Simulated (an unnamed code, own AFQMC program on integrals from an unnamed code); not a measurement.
# GaBGeH (doublet): quantum Monte Carlo beside coupled cluster, cc-pVDZ, part 2 of 2

unnamed code, Gaussian basis, and an in-house AFQMC program on its integrals; all values are calculated; cc-pVDZ, frozen cores. The steps go on from the part before.

## 13. CCSD(T) on UHF

in.yaml

```yaml
crystal:
  periodic: [false, false, false]
  atoms:
    - {symbol: B, position_ang: [0.000000, -1.370482, 0.096984]}
    - {symbol: Ge, position_ang: [0.000000, 0.130907, 1.251342]}
    - {symbol: Ga, position_ang: [0.000000, 0.065420, -1.279968]}
    - {symbol: H, position_ang: [0.000000, 0.739999, -2.681488]}
basis:
  gaussian: {orbitals: cc-pVDZ}
magnetization: {spin_polarized: true, initial_magnetization: 1}
correlation: {method: ccsd_t, electrons: outside_noble_gas, hamiltonian_folder: ham}
```

Started as:

```sh
> dft run in.yaml --threads 1 --pin off --events-out ev --progress --plain --max-ram 1843MiB
```

Log (excerpt; [...] marks lines left out):

```text
Functional definition: HF
  name "HF"
  cite "Fock, Z. Phys. 61, 126 (1930) doi:10.1007/BF01340294"
  parent pbe
[...]
828 factors; integrals over basis functions are off by at most 6.5e-4 eV
[...]
mean field -109490.47242261 eV, -4023.7006462232 hartree, gradient 2.7e-6 eV, S^2 1.044603; 18 other end points of the search recorded, 0 dependent functions left out
determinant -109490.47242261 eV, -4023.7006462232 hartree, with singles and doubles -109496.93464242 eV, -4023.9381284208 hartree
determinant -109490.15046212 eV, -4023.6888143933 hartree, with singles and doubles -109496.23089488 eV, -4023.9122661757 hartree
determinant -109490.09525793 eV, -4023.6867856769 hartree, with singles and doubles -109496.22528796 eV, -4023.9120601255 hartree
determinant -109489.15756997 eV, -4023.6523262798 hartree, with singles and doubles -109494.82727480 eV, -4023.8606840892 hartree
[...]
determinant -109488.58444888 eV, -4023.6312644683 hartree, with singles and doubles -109494.52358138 eV, -4023.8495235621 hartree
determinant -109487.53136686 eV, -4023.5925644179 hartree, with singles and doubles -109493.43909134 eV, -4023.8096692880 hartree
determinant -109487.42144154 eV, -4023.5885247367 hartree, with singles and doubles -109493.03404295 eV, -4023.7947840342 hartree
29 core orbitals not correlated: weight in the atoms' cores, before any rotation towards them, 0.997 or more for the frozen orbitals, at most 0.003 for the correlated occupied ones
reference -109490.47242261 eV, -4023.7006462232 hartree; 6, 5 occupied and 38, 39 virtual orbitals, 828 factors
second order -5.53482684 eV of doubles, -0.00000000 eV of singles
cycle   1  -6.46360531 eV  change   -1.4e-3 eV  update   4.8e-3
[...]
cycle  12  -6.47317088 eV  change    4.8e-6 eV  update   2.0e-6
perturbative correction -0.44119222 eV, -0.0162135149 hartree
Total energy: -109497.38678571 eV, -4023.9547443804 hartree
```

It took 56 s on 1 thread of Arm Neoverse V1, shared host; peak memory 0.35 GiB.

From the report: ⟨S²⟩ of the determinant 1.045 (pure doublet: 0.75); correlation -6.9144 eV; T1 0.062; largest double amplitude 0.08.

This run also writes the integrals to the folder ham.

## 14. CCSDT(Q) on UHF

Edit in.yaml of step 13 so:

```diff
@@ -10,2 +10,2 @@
 magnetization: {spin_polarized: true, initial_magnetization: 1}
-correlation: {method: ccsd_t, electrons: outside_noble_gas, hamiltonian_folder: ham}
+correlation: {method: ccsdt_q, electrons: outside_noble_gas}
```

Launched as before.

Log (excerpt; [...] marks lines left out):

```text
Functional definition: HF
  name "HF"
  cite "Fock, Z. Phys. 61, 126 (1930) doi:10.1007/BF01340294"
  parent pbe
[...]
1451 factors; integrals over basis functions are off by at most 1.4e-7 eV
[...]
mean field -109490.47259113 eV, -4023.7006524162 hartree, gradient 6.7e-6 eV, S^2 1.044612; 19 other end points of the search recorded, 0 dependent functions left out
determinant -109490.47259113 eV, -4023.7006524162 hartree, with singles and doubles -109496.93482156 eV, -4023.9381350044 hartree
determinant -109490.15063029 eV, -4023.6888205735 hartree, with singles and doubles -109496.23107589 eV, -4023.9122728280 hartree
determinant -109490.09542640 eV, -4023.6867918678 hartree, with singles and doubles -109496.22546822 eV, -4023.9120667499 hartree
determinant -109489.15774063 eV, -4023.6523325516 hartree, with singles and doubles -109494.82745247 eV, -4023.8606906185 hartree
[...]
determinant -109488.13681382 eV, -4023.6148141832 hartree, with singles and doubles -109493.91719290 eV, -4023.8272391965 hartree
determinant -109487.53153184 eV, -4023.5925704806 hartree, with singles and doubles -109493.43927325 eV, -4023.8096759730 hartree
determinant -109487.42161897 eV, -4023.5885312572 hartree, with singles and doubles -109493.03422598 eV, -4023.7947907607 hartree
29 core orbitals not correlated: weight in the atoms' cores, before any rotation towards them, 0.997 or more for the frozen orbitals, at most 0.003 for the correlated occupied ones
reference -109490.47259113 eV, -4023.7006524162 hartree; 6, 5 occupied and 38, 39 virtual orbitals, 1451 factors
second order -5.53484430 eV of doubles, -0.00000000 eV of singles
cycle   1  -5.93018689 eV  change   -4.0e-1 eV  update   1.3e-1
[...]
cycle  24  -6.97682898 eV  change   -2.3e-7 eV  update   4.5e-7
perturbative correction -0.05059935 eV, -0.0018594920 hartree
Total energy: -109497.50001947 eV, -4023.9589056442 hartree
```

Run time: 2.4 min. Hardware: 1 thread of Arm Neoverse V1, shared host; peak memory 0.52 GiB.

From the report: ⟨S²⟩ of the determinant 1.045 (pure doublet: 0.75); correlation -7.0274 eV; T1 0.071; largest double amplitude 0.11.

## 15. CCSD(T) on UHF

Edit in.yaml of step 14 so:

```diff
@@ -8,4 +8,4 @@
 basis:
-  gaussian: {orbitals: cc-pVDZ}
+  gaussian: {orbitals: def2-TZVPP}
 magnetization: {spin_polarized: true, initial_magnetization: 1}
-correlation: {method: ccsdt_q, electrons: outside_noble_gas}
+correlation: {method: ccsd_t, electrons: outside_noble_gas}
```

The command is unchanged.

Log (excerpt; [...] marks lines left out):

```text
Functional definition: HF
  name "HF"
  cite "Fock, Z. Phys. 61, 126 (1930) doi:10.1007/BF01340294"
  parent pbe
[...]
917 factors; integrals over basis functions are off by at most 8.5e-4 eV
[...]
mean field -109492.36142862 eV, -4023.7700659136 hartree, gradient 1.9e-6 eV, S^2 1.078040; 25 other end points of the search recorded, 0 dependent functions left out
determinant -109492.36142862 eV, -4023.7700659136 hartree, with singles and doubles -109499.90221818 eV, -4024.0471848184 hartree
determinant -109492.05539324 eV, -4023.7588193210 hartree, with singles and doubles -109499.24901755 eV, -4024.0231801383 hartree
determinant -109491.88001583 eV, -4023.7523743200 hartree, with singles and doubles -109499.33308665 eV, -4024.0262696208 hartree
determinant -109491.09230531 eV, -4023.7234264922 hartree, with singles and doubles -109497.84760557 eV, -4023.9716791980 hartree
[...]
determinant -109489.44595886 eV, -4023.6629243761 hartree, with singles and doubles -109496.55394623 eV, -4023.9241380939 hartree
determinant -109489.02409778 eV, -4023.6474212675 hartree, with singles and doubles -109496.45922480 eV, -4023.9206571456 hartree
determinant -109488.94206508 eV, -4023.6444066211 hartree, with singles and doubles -109495.56873136 eV, -4023.8879321155 hartree
29 core orbitals not correlated: weight in the atoms' cores, before any rotation towards them, 0.997 or more for the frozen orbitals, at most 0.003 for the correlated occupied ones
reference -109492.36142862 eV, -4023.7700659136 hartree; 6, 5 occupied and 106, 107 virtual orbitals, 917 factors
second order -6.58410506 eV of doubles, -0.00000000 eV of singles
cycle   1  -7.40623269 eV  change   -3.6e-1 eV  update   2.6e-2
[...]
cycle  13  -7.44485328 eV  change    3.2e-6 eV  update   4.3e-6
perturbative correction -0.56611947 eV, -0.0208045070 hartree
Total energy: -109500.37240137 eV, -4024.0644637322 hartree
```

Run time: 3.5 min. Hardware: 1 thread of Arm Neoverse V1, shared host; peak memory 0.79 GiB.

From the report: ⟨S²⟩ of the determinant 1.078 (pure doublet: 0.75); correlation -8.0110 eV; T1 0.063; largest double amplitude 0.07.

## 16. Phaseless AFQMC, CISD trial on UHF

It reads the integrals that the CCSD(T) run on this determinant wrote.

Started as:

```sh
> afqmc ham --method phaseless --trial cisd --walkers 60 --populations 1 --least-time 40 --time-step 0.005 --steps-per-block 50 --equilibration-blocks 28 --max-blocks 300 --target-error 0.0004 --factor-cut 1e-05 --start spin_pure --seed 3194 --release-times 0.24,0.51,0.99,1.62,2.4 --release-step 0.03 --release-every 4 --taylor-order 6
```

Log:

```text
orbitals 44  electrons 6 5  factors 381 of 828
reference energy -4023.70064622 Eh
CCSD correlation -0.23788452 Eh in 16 cycles, weight of the determinant in the CISD state 0.7622
energy of the start -4023.921498 Eh
 block  time / (1/Eh)  mean weight  energy / Eh
     1     0.250  1.0014  -4023.923755
     2     0.500  1.0018  -4023.928389
     3     0.750  0.9983  -4023.931785
     4     1.000  0.9985  -4023.940308
     5     1.250  1.0026  -4023.943646
     6     1.500  1.0009  -4023.943177
     7     1.750  0.9994  -4023.949548
     8     2.000  1.0001  -4023.953643
     9     2.250  0.9998  -4023.951213
    10     2.500  0.9998  -4023.958417
    17     4.250  0.9996  -4023.959856
    25     6.250  0.9985  -4023.950962
    33     8.250  0.9999  -4023.953238
    41    10.250  1.0015  -4023.954748
    49    12.250  1.0009  -4023.945878
    57    14.250  1.0011  -4023.943911
    65    16.250  1.0001  -4023.957333
    73    18.250  0.9987  -4023.965870
    81    20.250  0.9988  -4023.955571
    89    22.250  0.9999  -4023.959359
    97    24.250  1.0000  -4023.949030
   105    26.250  1.0021  -4023.966387
   113    28.250  1.0001  -4023.967338
   121    30.250  0.9996  -4023.963981
   129    32.250  0.9993  -4023.957001
   137    34.250  1.0007  -4023.976731
   145    36.250  1.0002  -4023.953925
   153    38.250  0.9999  -4023.946221
   161    40.250  0.9991  -4023.954762
   169    42.250  1.0008  -4023.954625
   177    44.250  1.0010  -4023.967280
   185    46.250  0.9976  -4023.953573
   193    48.250  1.0009  -4023.958915
   201    50.250  0.9987  -4023.972450
   209    52.250  0.9990  -4023.963428
   217    54.250  1.0008  -4023.976773
   225    56.250  1.0014  -4023.967777
   233    58.250  0.9995  -4023.979166
   241    60.250  1.0001  -4023.955750
   249    62.250  0.9993  -4023.973948
   257    64.250  1.0006  -4023.965688
   265    66.250  0.9998  -4023.946180
   273    68.250  0.9995  -4023.962998
   281    70.250  0.9990  -4023.954891
   289    72.250  1.0012  -4023.959747
   297    74.250  1.0018  -4023.948885
   305    76.250  1.0007  -4023.966848
   313    78.250  1.0012  -4023.938291
   321    80.250  0.9990  -4023.951360
blocks merged  error / Eh  count
     1  0.000514  300
     2  0.000660  150
     4  0.000848  75
     8  0.001061  37
    16  0.001397  18
    32  0.001924  9
released: time / (1/Eh)  energy / Eh  error  mean overlap
  0.24  -4023.957267  0.001101  0.9940
  0.51  -4023.957625  0.000886  0.9973
  0.99  -4023.958607  0.000914  0.9956
  1.62  -4023.958628  0.000982  0.9924
  2.40  -4023.958890  0.000999  0.9927
energy -4023.956724 +/- 0.001397 Eh
```

Hardware: 1 thread of Arm Neoverse V1, shared host.

Energy -109497.4407 ± 0.0380 eV. The run doesn't count as converged. Caveats: constraint bias not in the error; error not settled; error above the target. The error still grows with block length (0.0289 to 0.0524 eV), so the bar may be too small.

## 17. Phaseless AFQMC, single-determinant trial on UHF

It reads the integrals that the CCSD(T) run on this determinant wrote.

Started as:

```sh
> afqmc ham --method phaseless --trial hf --walkers 120 --populations 1 --least-time 40 --time-step 0.005 --steps-per-block 20 --equilibration-blocks 112 --max-blocks 600 --target-error 0.0012000000000000001 --factor-cut 1e-05 --start spin_pure --seed 5070 --taylor-order 6
```

Log:

```text
orbitals 44  electrons 6 5  factors 381 of 828
reference energy -4023.70064622 Eh
CCSD correlation -0.23788452 Eh in 16 cycles, weight of the determinant in the CISD state 0.7622
energy of the start -4023.705936 Eh
 block  time / (1/Eh)  mean weight  energy / Eh
     1     0.100  0.9991  -4023.738482
     2     0.200  0.9988  -4023.764190
     3     0.300  1.0018  -4023.785558
     4     0.400  0.9992  -4023.808928
     5     0.500  1.0009  -4023.827099
     6     0.600  1.0015  -4023.842551
     7     0.700  1.0022  -4023.854131
     8     0.800  1.0018  -4023.867065
     9     0.900  1.0013  -4023.881053
    10     1.000  1.0001  -4023.884427
    18     1.800  1.0017  -4023.920566
    35     3.500  0.9995  -4023.968256
    52     5.200  1.0006  -4023.965233
    69     6.900  0.9999  -4023.930797
    86     8.600  0.9991  -4023.951706
   103    10.300  1.0007  -4023.952033
   120    12.000  0.9986  -4023.952170
   137    13.700  1.0002  -4023.938119
   154    15.400  1.0011  -4023.955043
   171    17.100  0.9912  -4023.959689
   188    18.800  0.9995  -4023.929858
   205    20.500  1.0011  -4023.926642
   222    22.200  0.9998  -4023.974083
   239    23.900  1.0006  -4023.953419
   256    25.600  1.0011  -4023.951469
   273    27.300  1.0019  -4023.957781
   290    29.000  0.9993  -4023.960180
   307    30.700  0.9988  -4023.944395
   324    32.400  1.0009  -4023.975791
   341    34.100  1.0012  -4023.942352
   358    35.800  1.0011  -4023.958096
   375    37.500  1.0000  -4023.969419
   392    39.200  0.9994  -4023.974610
   409    40.900  1.0001  -4023.975366
   426    42.600  1.0002  -4023.934322
   443    44.300  1.0007  -4023.955800
   460    46.000  0.9998  -4023.965550
   477    47.700  0.9988  -4023.957047
   494    49.400  0.9998  -4023.934254
   511    51.100  0.9992  -4023.936889
   528    52.800  1.0004  -4023.972516
   545    54.500  0.9998  -4023.943632
   562    56.200  1.0005  -4023.962082
   579    57.900  1.0011  -4023.961196
   596    59.600  1.0012  -4023.965986
   613    61.300  1.0002  -4023.959390
   630    63.000  1.0003  -4024.009225
   647    64.700  1.0003  -4023.946677
   664    66.400  1.0004  -4023.951059
   681    68.100  0.9978  -4023.939487
   698    69.800  0.9991  -4023.932580
blocks merged  error / Eh  count
     1  0.000765  600
     2  0.001040  300
     4  0.001388  150
     8  0.001805  75
    16  0.002372  37
    32  0.002381  18
    64  0.002125  9
energy -4023.953254 +/- 0.002381 Eh
```

Hardware: 1 thread of Arm Neoverse V1, shared host.

Energy -109497.3462 ± 0.0648 eV. Caveats: constraint bias not in the error; error above the target.

## 18. Free-projection AFQMC, CISD trial on UHF

It reads the integrals that the CCSD(T) run on this determinant wrote.

Started as:

```sh
> afqmc ham --method free --trial cisd --walkers 60 --time-step 0.03 --max-blocks 80 --target-error 0.0004 --factor-cut 1e-05 --seed 4102 --times 0,0.21,0.42,0.81,1.2,1.8,2.4,3 --taylor-order 8
```

Log:

```text
orbitals 44  electrons 6 5  factors 381 of 828
reference energy -4023.70064622 Eh
CCSD correlation -0.23788452 Eh in 16 cycles, weight of the determinant in the CISD state 0.7622
repeat  energy at the last time / Eh  error
    10  -4023.959696  0.003121
    20  -4023.960752  0.002061
    30  -4023.960278  0.001539
    40  -4023.959505  0.001397
    50  -4023.958560  0.001197
    60  -4023.958552  0.001057
    70  -4023.958312  0.000942
    80  -4023.957952  0.000886
time / (1/Eh)  energy / Eh  error  mean overlap
  0.00  -4023.938519  0.000290  1.3137
  0.21  -4023.944132  0.000344  1.3073
  0.42  -4023.947552  0.000371  1.3088
  0.81  -4023.952020  0.000473  1.2990
  1.20  -4023.954379  0.000637  1.2982
  1.80  -4023.955573  0.000636  1.3255
  2.40  -4023.956774  0.000679  1.3367
  3.00  -4023.957952  0.000886  1.3290
energy -4023.957952 +/- 0.000886 Eh
```

Energy -109497.4741 ± 0.0241 eV. The run doesn't count as converged. Caveats: remainder of the start not in the error; start not forgotten; start is not spin pure; error above the target.

## 19. All levels side by side

On the ROHF determinant, counted from CCSDT(Q) (a yardstick, not exact):

| level | energy (eV) | from CCSDT(Q) (kcal/mol) | statistical error (kcal/mol) |
| --- | --- | --- | --- |
| HF | -109490.2045 | +168.12 |  |
| MP2 | -109496.3110 | +27.30 |  |
| CCSD | -109496.9475 | +12.62 |  |
| CCSD(T) | -109497.4144 | +1.85 |  |
| CCSDT(Q) | -109497.4947 | 0.00 |  |
| Phaseless AFQMC, CISD trial, step 0.005, 60 walkers | -109497.4609 | +0.78 | 0.62 |
| Phaseless AFQMC, single-determinant trial, step 0.005, 120 walkers | -109497.3741 | +2.78 | 1.43 |
| Free-projection AFQMC, CISD trial, step 0.03, 60 walkers | -109497.4746 | +0.46 | 0.55 |

On the UHF determinant, counted from CCSDT(Q) (a yardstick, not exact):

| level | energy (eV) | from CCSDT(Q) (kcal/mol) | statistical error (kcal/mol) |
| --- | --- | --- | --- |
| HF | -109490.4724 | +162.06 |  |
| MP2 | -109496.0072 | +34.42 |  |
| CCSD | -109496.9456 | +12.79 |  |
| CCSD(T) | -109497.3868 | +2.61 |  |
| CCSDT(Q) | -109497.5000 | 0.00 |  |
| Phaseless AFQMC, single-determinant trial, step 0.005, 120 walkers | -109497.3462 | +3.55 | 1.49 |

The functionals' totals stand on their own zeros and serve differences with other points: PBE -109566.558 eV; r2SCAN -109582.940 eV; PBE0 -109569.022 eV; B3LYP -109586.605 eV; wB97M-V -109577.564 eV; B2PLYP -109560.416 eV.

## 20. Outcome

The summary covers parts 1 to 2.

| quantity | value |
| --- | --- |
| CCSD(T) on ROHF from CCSDT(Q) | +1.85 kcal/mol |
| Phaseless AFQMC, CISD trial on ROHF from CCSDT(Q) | +0.78 ± 0.62 kcal/mol |
| Phaseless AFQMC, single-determinant trial on ROHF from CCSDT(Q) | +2.78 ± 1.43 kcal/mol |
| Free-projection AFQMC, CISD trial on ROHF from CCSDT(Q) | +0.46 ± 0.55 kcal/mol |
| CCSD(T) on UHF from CCSDT(Q) | +2.61 kcal/mol |
| Phaseless AFQMC, single-determinant trial on UHF from CCSDT(Q) | +3.55 ± 1.49 kcal/mol |

What this shows: On ROHF the phaseless walk with the CISD trial lies +0.78 kcal/mol from CCSDT(Q), within three error bars. Free projection has no constraint; at the last time it gives +0.46 ± 0.55 kcal/mol. Error bars are statistical and leave out the constraint, the time step and what remains of the start.
